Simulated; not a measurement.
# NaNb: what a guessed cell relaxes into

The task: take a trial cell of NaNb to zero force and stress.

Computed with an electronic-structure code (DFT PBE, scalar-relativistic, plane waves, PAW, unless a step's input says otherwise).

## 1. The structure to begin with

The structure is cubic, space group Pm-3m (No. 221). The conventional cell has a = 3.278 Å, b = 3.278 Å, c = 3.278 Å, α = 90.00°, β = 90.00°, γ = 90.00°. Na (site symmetry m-3m) is surrounded by 8 Nb at 2.84 Å. Nb (site symmetry m-3m) has 8 Na at 2.84 Å as nearest neighbours.

Structure file:

```
Na Nb
1.0
     3.27800    0.00000    0.00000
     0.00000    3.27800    0.00000
     0.00000    0.00000    3.27800
Na Nb
1 1
Direct
  0.50000 0.50000 0.50000
  0.00000 0.00000 0.00000
```

The cell is invented: species swapped into a database cell of TlBr (Pm-3m, No. 221), with Nb on the Tl sites and Na on the Br sites. The dimensions are guesses.

## 2. A first look at the guess

Contents of input.yaml:

```yaml
crystal:
  lattice:
    - [3.27799663, 0.0, 0.0]
    - [0.0, 3.27799663, 0.0]
    - [0.0, 0.0, 3.27799663]
  atoms:
    - { symbol: Na, position: [0.5, 0.5, 0.5] }
    - { symbol: Nb, position: [0.0, 0.0, 0.0] }
basis:
  ecutwfc: 420
kpoints:
  mp_grid: { grid: [6, 6, 6] }
hamiltonian:
  xc: pbe
scf:
  occupations: { method: gaussian, width: 0.1 }
  lower_state_search: "off"
output:
  forces: true
  stress: true
  eigenvalues: true
```

The run is started by

```sh
$ dft run input.yaml --threads 1 --pin off --max-ram 2560MiB --backend cpu --events-out ev --progress --plain --runs-dir out
```

Output (excerpt; [...] marks lines left out):

```text
[...]
SCF converged after 6 iterations
Free energy (F): -6035.472116 eV
[...]
E sigma→0 (E₀):  -6035.468300 eV
Entropy (-TS):   -0.007634 eV (-3.817 meV/atom)
Fermi energy:    12.061596 eV
[...]
--- Forces (eV/Å), atoms counted from 1 ---
  atom   1  Na     0.00000000    -0.00000000    -0.00000000
  atom   2  Nb    -0.00000000     0.00000000     0.00000000
[...]
--- Stress (GPa, compression-positive) ---
       11.611110      -0.000000       0.000000
        0.000000      11.611110      -0.000000
        0.000000      -0.000000      11.611110
  P = ⅓ Tr σ = 11.6111 GPa (116.111 kbar)
--- Band table (eV; the first three rows and the last of 20) ---
  k-point 0: bands = ["-42.9311", "-39.1797", "-18.8790", "-18.8790", "-18.8790", "-11.1061", "-11.1061", "-11.1061", "6.6728", "10.0940", "10.0940", "14.1526", "14.1526", "14.1526", "21.0181"]
[...]
```

Wall time 0.66 s (1 thread of Arm Neoverse V2, shared host); peak memory 0.27 GiB.

The probe gives pressure 11.6 GPa, largest force 0.00 eV/Å, gap on this mesh none (metal). A cheap, loose relaxation comes first.

## 3. A loose first relaxation

Changes to input.yaml since step 2:

```diff
@@ -21 +21,6 @@
   eigenvalues: true
+relax:
+  adjacent_minimum: "off"
+  f_tol: 0.04
+  max_steps: 70
+  cell: { stress_tol: 0.4 }
```

The run is started by

```sh
$ dft run input.yaml --threads 1 --pin off --max-ram 2560MiB --backend cpu --events-out ev --progress --plain --runs-dir out
```

Output:

```text
Warning: RAYON_NUM_THREADS=1 ignored (pool sized by the plan → 1); use --threads N
Engine: dft, aarch64-unknown-linux-gnu
Pseudopotentials: kind: paw
Pseudopotential: Na, paw, valence charge 9, recommended cutoff 420 eV (normal), Na.paw
Pseudopotential: Nb, paw, valence charge 13, recommended cutoff 420 eV (normal), Nb.paw
Functional definition: PBE
  parameter kappa = 0.804
  parameter beta = 0.06672455060314922
  exchange = pbe_x(kappa = kappa, mu = beta*pi^2/3)
  correlation = pbe_c(beta = beta)
Crystal: 2 atoms, lattice volume = 35.223 Å³
Basis set: ecut = 420 eV, 739 PW (Γ), exchange–correlation on 48×48×48 points (8 copies of the dense FFT grid, shifted against one another)
Bands: 15, of which v1, the nominal top of the filled ones, is band 11 counted from 1 (10 counted from 0)
Symmetry: 48 space group operations
Space group: Pm-3m (ITA 221), of the structure as read, at distance tolerance 3.3e-5 Å
k-points: 20 of 216
Non-local potential: Na, projectors of the file, l = 0: 3, l = 1: 2, l = 2: 1
Non-local potential: Nb, projectors of the file, l = 0: 3, l = 1: 2, l = 2: 2, l = 3: 1
PAW form: soft (Blöchl's): semilocal exchange-correlation on the pseudo side does not see the compensation charge
PAW one-centre angular grid: Na, 110 points (default); XC on 64 Gauss nodes
PAW one-centre angular grid: Nb, 590 points (default); XC on 64 Gauss nodes
Initial density: superposition of atomic densities (neutral atoms: chi_scale 0, normalization atom), corrected by the library's trained network
Initial wavefunctions: pseudopotential atomic-orbital guess
Functional: x = pbe(κ = 0.804, μ = 0.2195149727645171), c = pbe(β = 0.06672455060314922)
SCF iter   1: F=—  HF=-6035.474038 eV  |F-HF|=—  |Δ(HF+E_count)|=         —  Δρ=2.85e-3  dr2=5.41e-3  ethr=1.77e-3  ⟨swp⟩=5.0  Hψ=1457  notcnv=0
preconditioner: auto → none  [insulator: Δε(μ)=0.177 eV  Ē_g=3.861 eV  σ=0.100 eV  W_gap=0.64  n_scr=6 (ndim 8)  ℏωp=15.3 eV  f_vac=0.000  D(μ)=1.56/eV (n_scr^D=18)  ε∞_Penn≈16.8]
SCF iter   2: F=—  HF=-6035.472314 eV  |F-HF|=—  |Δ(HF+E_count)|=   1.72e-3  Δρ=1.58e-3  dr2=7.04e-4  ethr=2.46e-5  ⟨swp⟩=2.2  Hψ=545  notcnv=0
SCF iter   3: F=—  HF=-6035.472159 eV  |F-HF|=—  |Δ(HF+E_count)|=   1.55e-4  Δρ=6.10e-4  dr2=1.07e-4  ethr=3.20e-6  ⟨swp⟩=2.0  Hψ=454  notcnv=0
SCF iter   4: F=—  HF=-6035.472149 eV  |F-HF|=—  |Δ(HF+E_count)|=   9.30e-6  Δρ=2.63e-4  dr2=2.28e-5  ethr=4.88e-7  ⟨swp⟩=1.8  Hψ=427  notcnv=0
SCF iter   5: F=—  HF=-6035.472116 eV  |F-HF|=—  |Δ(HF+E_count)|=   3.30e-5  Δρ=6.38e-5  dr2=1.05e-6  ethr=1.04e-7  ⟨swp⟩=2.8  Hψ=495  notcnv=0
SCF iter   6: F=-6035.472116 eV  HF=-6035.472116 eV  |F-HF|=6.61e-9  |Δ(HF+E_count)|=   3.94e-8  Δρ=8.98e-6  dr2=1.52e-8  ethr=4.55e-10  ⟨swp⟩=3.0  Hψ=1212  notcnv=0
SCF 1 converged in 6 iterations: F = -6035.472116 eV  dr2 = 1.52e-8
relax step   1: F+E_penalty+E_count = -6035.47211648 eV  Δ(F+E_penalty+E_count) = +0.000e0 eV  max|allowed force component| = 4.299e-29 eV/Å  Δτ_max = 0.0000 Å  P = +11.611 GPa  Ω = 35.223 Å³  (6 SCF iters, dr2 threshold 1.00e-7 eV, accepted)
Crystal: 2 atoms, lattice volume = 40.629 Å³
Basis set: ecut = 420 eV, 799 PW (Γ), exchange–correlation on 48×48×48 points (8 copies of the dense FFT grid, shifted against one another)
Initial density: handed on by an earlier stage of this run
Initial wavefunctions: those handed on with the density
iter 1 solved again at ethr=5.36e-5 eV; its pass at ethr=3.10e-3 eV (dr2=1.18e-2 eV) is discarded
SCF iter   1: F=—  HF=-6035.647535 eV  |F-HF|=—  |Δ(HF+E_count)|=         —  Δρ=5.36e-3  dr2=1.19e-2  ethr=5.36e-5  ⟨swp⟩=1.0  Hψ=1778  notcnv=0
preconditioner: auto → none  [insulator: Δε(μ)=0.125 eV  Ē_g=3.321 eV  σ=0.100 eV  W_gap=0.56  n_scr=6 (ndim 8)  ℏωp=14.3 eV  f_vac=0.000  D(μ)=1.85/eV (n_scr^D=18)  ε∞_Penn≈19.5]
SCF iter   2: F=—  HF=-6035.646760 eV  |F-HF|=—  |Δ(HF+E_count)|=   7.76e-4  Δρ=2.72e-3  dr2=2.25e-3  ethr=5.36e-5  ⟨swp⟩=2.0  Hψ=353  notcnv=0
SCF iter   3: F=—  HF=-6035.646687 eV  |F-HF|=—  |Δ(HF+E_count)|=   7.30e-5  Δρ=1.31e-3  dr2=6.13e-4  ethr=1.02e-5  ⟨swp⟩=2.0  Hψ=360  notcnv=0
SCF iter   4: F=—  HF=-6035.646704 eV  |F-HF|=—  |Δ(HF+E_count)|=   1.75e-5  Δρ=9.75e-5  dr2=1.25e-6  ethr=2.79e-6  ⟨swp⟩=2.0  Hψ=340  notcnv=0
SCF iter   5: F=—  HF=-6035.646697 eV  |F-HF|=—  |Δ(HF+E_count)|=   7.57e-6  Δρ=3.13e-5  dr2=1.42e-7  ethr=9.09e-10  ⟨swp⟩=5.9  Hψ=1426  notcnv=0
SCF iter   6: F=-6035.646697 eV  HF=-6035.646697 eV  |F-HF|=7.09e-10  |Δ(HF+E_count)|=   3.70e-8  Δρ=1.40e-6  dr2=1.02e-9  ethr=6.44e-10  ⟨swp⟩=2.0  Hψ=959  notcnv=0
SCF 2 converged in 6 iterations: F = -6035.646697 eV  dr2 = 1.02e-9
relax step   2: F+E_penalty+E_count = -6035.64669669 eV  Δ(F+E_penalty+E_count) = -1.746e-1 eV  max|allowed force component| = 6.179e-30 eV/Å  Δτ_max = 0.0000 Å  P = +0.086 GPa  Ω = 40.629 Å³  energy of the carried Pulay correction = -6.575e-4 eV  (6 SCF iters, dr2 threshold 2.00e-7 eV, accepted)
Initial wavefunctions: pseudopotential atomic-orbital guess (no wavefunctions were taken with the density)
iter 1 solved again at ethr=2.93e-8 eV; its pass at ethr=3.10e-3 eV (dr2=6.45e-6 eV) is discarded
SCF iter   1: F=—  HF=-6035.646643 eV  |F-HF|=—  |Δ(HF+E_count)|=         —  Δρ=6.10e-4  dr2=5.28e-6  ethr=2.93e-8  ⟨swp⟩=3.0  Hψ=2288  notcnv=0
preconditioner: auto → none  [insulator: Δε(μ)=0.124 eV  Ē_g=3.335 eV  σ=0.100 eV  W_gap=0.55  n_scr=6 (ndim 8)  ℏωp=14.3 eV  f_vac=0.000  D(μ)=1.83/eV (n_scr^D=18)  ε∞_Penn≈19.3]
SCF iter   2: F=—  HF=-6035.647198 eV  |F-HF|=—  |Δ(HF+E_count)|=   5.55e-4  Δρ=3.07e-4  dr2=2.31e-6  ethr=2.40e-8  ⟨swp⟩=2.0  Hψ=500  notcnv=0
SCF iter   3: F=—  HF=-6035.647319 eV  |F-HF|=—  |Δ(HF+E_count)|=   1.20e-4  Δρ=1.61e-4  dr2=3.02e-7  ethr=1.05e-8  ⟨swp⟩=3.0  Hψ=527  notcnv=0
SCF iter   4: F=—  HF=-6035.647358 eV  |F-HF|=—  |Δ(HF+E_count)|=   3.96e-5  Δρ=6.82e-5  dr2=4.76e-8  ethr=1.37e-9  ⟨swp⟩=2.0  Hψ=420  notcnv=0
SCF iter   5: F=—  HF=-6035.647367 eV  |F-HF|=—  |Δ(HF+E_count)|=   8.23e-6  Δρ=1.57e-5  dr2=2.65e-9  ethr=2.17e-10  ⟨swp⟩=2.0  Hψ=500  notcnv=0
SCF iter   6: F=-6035.647367 eV  HF=-6035.647367 eV  |F-HF|=5.72e-9  |Δ(HF+E_count)|=   4.56e-7  Δρ=1.76e-6  dr2=5.41e-11  ethr=5.82e-12  ⟨swp⟩=4.5  Hψ=1034  notcnv=0
SCF 3 converged in 6 iterations: F = -6035.647367 eV  dr2 = 5.41e-11
relax step   3: F+E_penalty+E_count = -6035.64736701 eV  Δ(F+E_penalty+E_count) = -6.703e-4 eV  max|allowed force component| = 1.157e-29 eV/Å  Δτ_max = 0.0000 Å  P = +0.098 GPa  Ω = 40.629 Å³  stress off target by 9.82e-2 GPa  SCF on the basis re-selected at this cell (its energy is not comparable with the rows above)  (6 SCF iters)
basis re-selected at this cell: Δ(F+E_penalty+E_count) = -6.703e-4 eV, ΔP = +0.012 GPa vs the last step (what re-selecting the basis moved, of the pressure what is left beyond the Pulay correction that the steps carried, after the strain that the cell walked since its last selection, with what the two solves' SCF thresholds leave and, on support functions, any second-order correction that the steps lacked; it is no measure of the basis error at this ecutwfc). This SCF's stress stands 9.82e-2 GPa from its target on what of the cell is left free (relax.cell.stress_tol is 4.00e-1 GPa) and its largest allowed force component is 1.16e-29 eV/Å (relax.f_tol is 4.00e-2 eV/Å): within both
SCF converged after 6 iterations
Free energy (F): -6035.647367 eV
Harris-Foulkes:  -6035.647367 eV  (|F-HF|=5.72e-9)
Internal energy: -6035.638223 eV  (E = F + TS)
E sigma→0 (E₀):  -6035.642795 eV
Entropy (-TS):   -0.009145 eV (-4.572 meV/atom)
Fermi energy:    10.033235 eV
--- Per-component energies (eV) ---
  E_band       = -325.986018
  E_kinetic    = 510.861496
  E_local      = -2046.750864  (includes V_loc(G=0)·N_el)
  E_nonlocal   = 238.160987
  E_hartree    = 688.903167
  E_xc         = -211.638088
  E_vxc        = -259.191265  (∫ρ·V_xc dr)
  E_paw        = -3336.624637  (= ΣΔE_a)
  E_vpaw       = -146.872606  (= ΣTr[D̂ρ^β])
  E_aug_tail   = -0.000011  (compensation charges beyond the density's cutoff)
  E_ewald      = -1878.550273
  E_smearing   = -0.009145  (= −TS)
  E_closure    = -0.000000  (closes the sum)
  Σ components = -6035.647367   (vs F -6035.647367, Δ=0.00e0)
--- Forces (eV/Å), atoms counted from 1 ---
  atom   1  Na    -0.00000000     0.00000000    -0.00000000
  atom   2  Nb    -0.00000000     0.00000000    -0.00000000
  max |Σ_I F_I| component: 2.73e-29 eV/Å
--- Stress (GPa, compression-positive) ---
        0.098161       0.000000       0.000000
        0.000000       0.098161      -0.000000
       -0.000000      -0.000000       0.098161
  P = ⅓ Tr σ = 0.0982 GPa (0.982 kbar)
--- Band table (eV; the first three rows and the last of 20) ---
  k-point 0: bands = ["-45.1706", "-41.0612", "-21.1333", "-21.1333", "-21.1333", "-12.9922", "-12.9922", "-12.9922", "5.0100", "8.4422", "8.4422", "11.7514", "11.7514", "11.7514", "18.0702"]
  k-point 1: bands = ["-45.1678", "-41.0609", "-21.1724", "-21.1295", "-21.1295", "-13.0090", "-12.9925", "-12.9925", "5.4333", "8.5619", "8.6854", "11.3941", "11.3941", "11.7909", "16.3810"]
  k-point 2: bands = ["-45.1622", "-41.0603", "-21.2499", "-21.1219", "-21.1219", "-13.0422", "-12.9932", "-12.9932", "6.4901", "8.8231", "9.1049", "10.8064", "10.8064", "11.8718", "14.2907"]
  k-point 19: bands = ["-45.1386", "-41.0549", "-21.2556", "-21.2556", "-21.2556", "-13.0456", "-13.0456", "-13.0456", "8.6292", "8.6292", "8.6292", "12.8533", "12.8533", "14.2723", "14.2723"]
--- Relaxed structure (2 steps of the walk, 2 accepted, 1 SCFs on fresh bases) ---
  F+E_penalty+E_count = -6035.64736701 eV   max|allowed force component| = 1.157e-29 eV/Å   (the final SCF, on the basis selected at the relaxed cell)
  cell:  # Å, volume = 40.6295 Å³
    - [3.4377989657124997, 2.311115933264683e-33, 1.0271626370065257e-33]
    - [2.311115933264683e-33, 3.4377989657124997, 0.0]
    - [1.0271626370065257e-33, 0.0, 3.4377989657124997]
  atoms:
    - { symbol: Na, position: [0.5000000000000001, 0.5000000000000001, 0.5000000000000001] }
    - { symbol: Nb, position: [9.792210313057563e-35, -2.4480525782643904e-36, 9.792210313057562e-36] }
```

Run time: 2.2 s. Hardware: 1 thread of Arm Neoverse V2, shared host; peak memory 0.28 GiB.

Relaxation path:

| step | energy from step 1 (eV/cell) | largest force component (eV/Å) | pressure (GPa) | volume (Å³) |
| --- | --- | --- | --- | --- |
| 1 | 0.0000 | 0.0000 | 11.61 | 35.22 |
| 2 | -0.1746 | 0.0000 | 0.09 | 40.63 |
| 3 | -0.1753 | 0.0000 | 0.10 | 40.63 |

Step 1 is the start. Step 3 repeats the geometry before it on a plane-wave basis chosen anew for that cell, so its energy need not be comparable with the rows above.

|  | before | after | change |
| --- | --- | --- | --- |
| a (Å) | 3.278 | 3.438 | +4.9 % |
| b (Å) | 3.278 | 3.438 | +4.9 % |
| c (Å) | 3.278 | 3.438 | +4.9 % |
| volume (Å³/atom) | 17.61 | 20.31 | +15.3 % |
| shortest distance (Å) | 2.839 | 2.977 | +4.9 % |
| space group (0.01 Å) | Pm-3m | Pm-3m | same |

Forces and stress were held to the start's 48 operations: a distortion of lower symmetry was not tested.

(Continued in part 2 of 2.)
